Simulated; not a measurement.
# Sn: vibrations against volume, part 2 of 2

Aim: for Sn, derive Grüneisen parameters.

DFT LDA, scalar-relativistic, plane waves, PAW.

## (4) Phonons at 0.98 V

Contents of input.yaml:

```yaml
crystal:
  lattice:
    - [-1.6203963579, 1.6203963579, 2.4127063082]
    - [1.6203963579, -1.6203963579, 2.4127063082]
    - [1.6203963579, 1.6203963579, -2.4127063082]
  atoms:
    - { symbol: Sn, position: [0.0, 0.0, 0.0] }
basis:
  ecutwfc: 420
kpoints:
  mp_grid: { grid: [20, 20, 20] }
hamiltonian:
  xc: lda
scf:
  occupations: { method: fermi_dirac, width: 0.15 }
output:
  eigenvalues: true
phonons:
  method: dfpt
  eigenvectors: true
  qmesh: [2, 2, 2]
  temperatures: { t_max: 1000, t_step: 100 }
  qpath:
    path:
      - [[0.0, 0.0, 0.0], [0.0, 0.0, 0.5], [0.25, 0.25, 0.25], [0.0, 0.5, 0.0], [0.0, 0.0, 0.0], [0.5, 0.5, -0.5], [0.36276481, 0.63723519, -0.36276481]]
      - [[-0.36276481, 0.36276481, 0.36276481], [0.0, 0.0, 0.0]]
      - [[0.0, 0.0, 0.5], [-0.22552963, 0.22552963, 0.5]]
      - [[0.5, 0.5, -0.22552963], [0.5, 0.5, -0.5]]
    npoints: 8
```

Started as:

```console
$ dft run input.yaml --threads 1 --pin off --max-ram 3072MiB --backend cpu --events-out ev --progress --plain --runs-dir out
```

The log of the run, cut to the lines that bear on the results:

```text
Warning: RAYON_NUM_THREADS=1 ignored (pool sized by the plan → 1); use --threads N
[...]
Pseudopotentials: kind: paw
Pseudopotential: Sn, paw, valence charge 14, recommended cutoff 420 eV (normal), Sn.paw
Functional definition: SPW92
[...]
Crystal: 1 atoms, lattice volume = 25.340 Å³
Basis set: ecut = 420 eV, 517 PW (Γ), exchange–correlation on 48×48×48 points (8 copies of the dense FFT grid, shifted against one another)
Bands: 11, of which v1, the nominal top of the filled ones, is band 7 counted from 1 (6 counted from 0)
Symmetry: 16 space group operations
k-points: 641 of 8000
[...]
SCF iter   1: F=—  HF=-5879.509088 eV  |F-HF|=—  |Δ(HF+E_count)|=         —  Δρ=7.22e-3  dr2=5.99e-3  ethr=1.77e-3  ⟨swp⟩=5.0  Hψ=41691  notcnv=0
[...]
SCF iter   9: F=-5879.505984 eV  HF=-5879.505984 eV  |F-HF|=9.09e-13  |Δ(HF+E_count)|=  1.46e-11  Δρ=1.33e-8  dr2=3.31e-14  ethr=1.00e-12  ⟨swp⟩=5.2  Hψ=25424  notcnv=0
[...]
NSCF: frozen V_eff on 641 k-points
[...]
WARN: eigensolver did not converge in 9 slots of this pass, the one above among them; of largest residual over every band (k=602): 1 band(s) unlocked (lowest unlocked band 10, counted from 0; max residual 9.94e-4 eV among the unlocked bands, 9.94e-4 eV over every band); of lowest unlocked [...]
  q = [0.0000, 0.0000, -0.5000] (star 2, 2 solved perturbations in 3278 linear systems a pass and spin channel, the states on 2112 of 8000 k-point pairs; hermiticity 7.00e-9, symmetrization 4.17e-9): 32.99 40.88 99.73
  q = [0.0000, -0.5000, 0.0000] (star 4, 3 solved perturbations on 2112 of 8000 k-point pairs; hermiticity 6.49e-7, symmetrization 2.38e-9): 25.38 34.54 112.00
  q = [-0.5000, -0.5000, -0.5000] (star 1, 2 solved perturbations in 1807 linear systems a pass and spin channel, the states on 1166 of 8000 k-point pairs; hermiticity 5.29e-9, symmetrization 2.29e-9): -18.81 -18.81 98.45
  sum rule: each row above includes the acoustic sum rule's correction from the zone centre's row sums; it moved no ω² by more than (0.46 cm⁻¹)²
  mesh force constants: q→R imaginary residual 0.00e0; ASR residual 9.275e-5 → 0.000e0 eV/Å²; symmetrization residual 1.998e-15 eV/Å²
  interpolated dispersion: 76 rows × 3 modes
  density of states and harmonic sums: on the 24×24×28 q-mesh, interpolated from the force constants of a 2×2×2 supercell (no non-analytic term)
  largest difference from the sums on the solved wave vectors: F 1.35e-1 eV, S 1.82e-4 and C_V 4.70e-5 eV/K
[...]
```

Run time: 3.4 min. Hardware: 1 thread of AMD EPYC 7R43 (Zen 3), shared host; peak memory 1.7 GiB.

Frequencies at the path's corners, from the force constants of the 2×2×2 mesh (cm⁻¹):

```
point  frequencies
    X    33 41 100
    P     33 76 76
    N    25 34 112
    M   19i 19i 98
    S     14 74 87
   S0     14 74 87
    R     44 72 82
    G     44 72 82
```

Phonon density of states in bins of 4 cm⁻¹:

bin centre (cm⁻¹), share of modes (%) and a bar:
```
      -18        0.1 #
      -14        0.5 ##
      -10        0.9 ###
       -6        0.6 ##
       -2        0.5 ##
        2        0.6 ##
        6        0.7 ###
       10        1.2 #####
       14        2.0 ########
       18        2.9 ###########
       22        4.3 #################
       26        6.9 ###########################
       30        7.7 ##############################
       34        7.4 #############################
       38        5.1 ####################
       42        4.1 ################
       46        4.0 ###############
       50        3.5 ##############
       54        3.4 #############
       58        3.2 #############
       62        3.1 ############
       66        2.8 ###########
       70        2.6 ##########
       74        2.1 ########
       78        1.3 #####
       82        2.4 #########
       86        4.6 ##################
       90        6.1 ########################
       94        6.7 ##########################
       98        4.7 ##################
      102        2.2 #########
      106        1.5 ######
      110        0.7 ###
      114        0.0
```

With imaginary modes the harmonic sums leave part of the spectrum out, so they are not quoted.

## (5) The cell at 1.02 of its volume

Contents of input.yaml:

```yaml
crystal:
  lattice:
    - [-1.6421492403, 1.6421492403, 2.4450954927]
    - [1.6421492403, -1.6421492403, 2.4450954927]
    - [1.6421492403, 1.6421492403, -2.4450954927]
  atoms:
    - { symbol: Sn, position: [0.0, 0.0, 0.0] }
basis:
  ecutwfc: 420
kpoints:
  mp_grid: { grid: [20, 20, 20] }
hamiltonian:
  xc: lda
scf:
  occupations: { method: fermi_dirac, width: 0.15 }
output:
  forces: true
  stress: true
  eigenvalues: true
relax:
  adjacent_minimum: "off"
  f_tol: 0.001
  max_steps: 60
  cell: { stress_tol: 0.01, fix: [volume] }
```

Started as:

```console
$ dft run input.yaml --threads 1 --pin off --max-ram 3072MiB --backend cpu --events-out ev --progress --plain --runs-dir out
```

The log of the run, cut to the lines that bear on the results:

```text
Warning: RAYON_NUM_THREADS=1 ignored (pool sized by the plan → 1); use --threads N
[...]
[... 3 set-up lines as earlier in the session ...]
[...]
Crystal: 1 atoms, lattice volume = 26.374 Å³
Basis set: ecut = 420 eV, 533 PW (Γ)
Bands: 11, of which v1, the nominal top of the filled ones, is band 7 counted from 1 (6 counted from 0)
[... 1 set-up line as earlier in the session ...]
Space group: I4/mmm (ITA 139), of the structure as read, at distance tolerance 3.0e-5 Å
k-points: 641 of 8000
[...]
SCF iter   1: F=—  HF=-5879.509304 eV  |F-HF|=—  |Δ(HF+E_count)|=         —  Δρ=6.97e-3  dr2=5.91e-3  ethr=1.77e-3  ⟨swp⟩=5.0  Hψ=41638  notcnv=0
[...]
Fermi energy:    11.034287 eV
[...]
--- Forces (eV/Å), atoms counted from 1 ---
  atom   1  Sn    -0.00000000     0.00000000     0.00000000
[...]
--- Stress (GPa, compression-positive) ---
       -1.096036       0.000000      -0.000000
        0.000000      -1.096036      -0.000000
        0.000000      -0.000000      -1.097124
  P = ⅓ Tr σ = -1.0964 GPa (-10.964 kbar)
--- Band table (eV; the first three rows and the last of 641) ---
  k-point 0: bands = ["-10.4691", "-10.4313", "-10.4313", "-10.3764", "-10.3378", "-0.3739", "18.8274", "18.8274", "18.8834", "21.8080", "22.9838"]
[...]
--- Relaxed structure (3 steps of the walk, 3 accepted, 1 SCFs on fresh bases) ---
  F+E_penalty+E_count = -5879.50614812 eV   max|allowed force component| = 0.000e0 eV/Å   (the final SCF, on the basis selected at the relaxed cell)
  cell:  # Å, volume = 26.3743 Å³
    - [-1.6441457065509328, 1.6441457065509328, 2.439160998198579]
    - [1.6441457065509328, -1.6441457065509328, 2.439160998198579]
    - [1.6441457065509328, 1.6441457065509328, -2.439160998198579]
  atoms:
    - { symbol: Sn, position: [0.0, 0.0, 0.0] }
```

It took 32 s on 1 thread of AMD EPYC 7R43 (Zen 3), shared host; peak memory 0.53 GiB.

Step by step:

```
step  energy from step 1 (eV/cell)  largest force component (eV/Å)  pressure (GPa)  volume (Å³)
   1                        0.0000                          0.0000           -1.10        26.37
   2                        0.0000                          0.0000           -1.10        26.37
   3                        0.0000                          0.0000           -1.10        26.37
   4                        0.0000                          0.0000           -1.10        26.37
```

Step 1 is the start. Step 4 repeats the geometry before it on a plane-wave basis chosen anew for that cell, so its energy need not be comparable with the rows above.

Lengths and angles in the start's conventional setting:

|  | before | after | change |
| --- | --- | --- | --- |
| a (Å) | 3.284 | 3.288 | +0.1 % |
| b (Å) | 3.284 | 3.288 | +0.1 % |
| c (Å) | 4.890 | 4.878 | -0.2 % |
| volume (Å³/atom) | 26.37 | 26.37 | 0.0 % |
| shortest distance (Å) | 3.284 | 3.288 | +0.1 % |
| space group (0.01 Å) | I4/mmm | I4/mmm | same |

The run keeps the 16 symmetry operations of the start, so it could not have lowered the symmetry.

## (6) Phonons at 1.02 V

Contents of input.yaml:

```yaml
crystal:
  lattice:
    - [-1.6441457066, 1.6441457066, 2.4391609982]
    - [1.6441457066, -1.6441457066, 2.4391609982]
    - [1.6441457066, 1.6441457066, -2.4391609982]
  atoms:
    - { symbol: Sn, position: [0.0, 0.0, 0.0] }
basis:
  ecutwfc: 420
kpoints:
  mp_grid: { grid: [20, 20, 20] }
hamiltonian:
  xc: lda
scf:
  occupations: { method: fermi_dirac, width: 0.15 }
output:
  eigenvalues: true
phonons:
  method: dfpt
  eigenvectors: true
  qmesh: [2, 2, 2]
  temperatures: { t_max: 1000, t_step: 100 }
  qpath:
    path:
      - [[0.0, 0.0, 0.0], [0.0, 0.0, 0.5], [0.25, 0.25, 0.25], [0.0, 0.5, 0.0], [0.0, 0.0, 0.0], [0.5, 0.5, -0.5], [0.36358989, 0.63641011, -0.36358989]]
      - [[-0.36358989, 0.36358989, 0.36358989], [0.0, 0.0, 0.0]]
      - [[0.0, 0.0, 0.5], [-0.22717978, 0.22717978, 0.5]]
      - [[0.5, 0.5, -0.22717978], [0.5, 0.5, -0.5]]
    npoints: 8
```

Started as:

```console
$ dft run input.yaml --threads 1 --pin off --max-ram 3072MiB --backend cpu --events-out ev --progress --plain --runs-dir out
```

The log of the run, cut to the lines that bear on the results:

```text
Warning: RAYON_NUM_THREADS=1 ignored (pool sized by the plan → 1); use --threads N
[...]
[... 3 set-up lines as earlier in the session ...]
[...]
Crystal: 1 atoms, lattice volume = 26.374 Å³
Basis set: ecut = 420 eV, 533 PW (Γ), exchange–correlation on 48×48×48 points (8 copies of the dense FFT grid, shifted against one another)
Bands: 11, of which v1, the nominal top of the filled ones, is band 7 counted from 1 (6 counted from 0)
[... 1 set-up line as earlier in the session ...]
k-points: 641 of 8000
[...]
SCF iter   1: F=—  HF=-5879.509308 eV  |F-HF|=—  |Δ(HF+E_count)|=         —  Δρ=6.97e-3  dr2=5.91e-3  ethr=1.77e-3  ⟨swp⟩=5.0  Hψ=41647  notcnv=0
[...]
SCF iter   8: F=-5879.506148 eV  HF=-5879.506148 eV  |F-HF|=2.73e-12  |Δ(HF+E_count)|=  7.82e-11  Δρ=5.05e-8  dr2=8.53e-13  ethr=1.00e-12  ⟨swp⟩=6.0  Hψ=29410  notcnv=0
[...]
WARN: eigensolver did not converge in 12 slots of this pass, the one above among them; of largest residual over every band (k=606): 1 band(s) unlocked (lowest unlocked band 10, counted from 0; max residual 9.00e-4 eV among the unlocked bands, 9.00e-4 eV over every band); of lowest [...]
  q = [0.0000, 0.0000, -0.5000] (star 2, 2 solved perturbations in 3278 linear systems a pass and spin channel, the states on 2112 of 8000 k-point pairs; hermiticity 2.14e-8, symmetrization 1.22e-8): 20.73 28.17 85.97
  q = [0.0000, -0.5000, 0.0000] (star 4, 3 solved perturbations on 2112 of 8000 k-point pairs; hermiticity 9.65e-7, symmetrization 3.14e-9): 22.97 30.24 98.31
  q = [-0.5000, -0.5000, -0.5000] (star 1, 2 solved perturbations in 1807 linear systems a pass and spin channel, the states on 1166 of 8000 k-point pairs; hermiticity 5.71e-9, symmetrization 2.55e-9): -27.22 -27.22 84.61
  sum rule: each row above includes the acoustic sum rule's correction from the zone centre's row sums; it moved no ω² by more than (0.32 cm⁻¹)²
  mesh force constants: q→R imaginary residual 0.00e0; ASR residual 4.513e-5 → 0.000e0 eV/Å²; symmetrization residual 4.441e-16 eV/Å²
  interpolated dispersion: 76 rows × 3 modes
  density of states and harmonic sums: on the 24×24×26 q-mesh, interpolated from the force constants of a 2×2×2 supercell (no non-analytic term)
  largest difference from the sums on the solved wave vectors: F 1.15e-1 eV, S 1.55e-4 and C_V 3.98e-5 eV/K
[...]
```

Run time: 3.5 min. Hardware: 1 thread of AMD EPYC 7R43 (Zen 3), shared host; peak memory 1.7 GiB.

From phbands.tsv, interpolated from the 2×2×2 mesh, the frequencies at the labelled points (cm⁻¹; i: imaginary):

```
point  frequencies
    X     21 28 86
    P     21 64 64
    N     23 30 98
    M   27i 27i 85
    S    10i 62 75
   S0    10i 62 75
    R     34 62 70
    G     34 62 70
```

Phonon density of states in bins of 4 cm⁻¹:

bin centre (cm⁻¹), share of modes (%) and a bar:
```
      -26        0.2 
      -22        0.6 #
      -18        0.9 ##
      -14        1.1 ###
      -10        1.0 ###
       -6        0.8 ##
       -2        0.7 ##
        2        0.7 ##
        6        0.9 ###
       10        1.7 ######
       14        3.2 ###########
       18        5.9 #####################
       22        8.2 ##############################
       26        7.5 ###########################
       30        6.4 #######################
       34        4.6 ################
       38        4.4 ################
       42        4.0 ##############
       46        3.8 #############
       50        3.6 #############
       54        3.3 ############
       58        3.0 ##########
       62        2.5 ########
       66        1.5 #####
       70        2.4 ########
       74        5.0 ##################
       78        6.7 ########################
       82        7.2 ##########################
       86        4.1 ###############
       90        2.2 ########
       94        1.4 ####
       98        0.3
```

With imaginary modes the harmonic sums leave part of the spectrum out, so they are not quoted.

## (7) How the modes move with volume

γ = −d ln ν / d ln V from the cells at 0.98 and 1.02 of the volume, modes matched by rank (crossings can mismatch them); frequencies in cm⁻¹:

```csv
q,0.98 V,V,1.02 V,γ
0.00 0.00 -0.50,33,28,21,11.61
0.00 0.00 -0.50,41,35,28,9.31
0.00 0.00 -0.50,100,93,86,3.71
0.00 -0.50 0.00,25,24,23,2.49
0.00 -0.50 0.00,35,32,30,3.32
0.00 -0.50 0.00,112,105,98,3.26
-0.50 -0.50 -0.50,98,92,85,3.79
```

The strained cells stand under 1.24 and -1.10 GPa, so B = −dP/d ln V ≈ 58 GPa.

## (8) Results

This closing draws on all 2 parts.

| quantity | value |
| --- | --- |
| highest frequency on the q mesh | 105 cm⁻¹ |
| lowest mode on the q mesh | 24i cm⁻¹ at q = (-0.500, -0.500, -0.500) |
| highest frequency on the q mesh at 0.98 V | 112 cm⁻¹ |
| highest frequency on the q mesh at 1.02 V | 98 cm⁻¹ |
| bulk modulus from the two pressures | 58 GPa |
| mode Grüneisen parameters | 2.49 to 11.61, mean 4.70 |

What this shows: The structure is dynamically unstable: at q = (-0.50, -0.50, -0.50) a mode is imaginary, 24i cm⁻¹, so a larger cell with that distortion lies lower. The q mesh is coarse, so values between its points are rough. Every real mode has a positive γ, as in most solids, which favours positive thermal expansion. For a metal these values are sensitive to the k mesh.
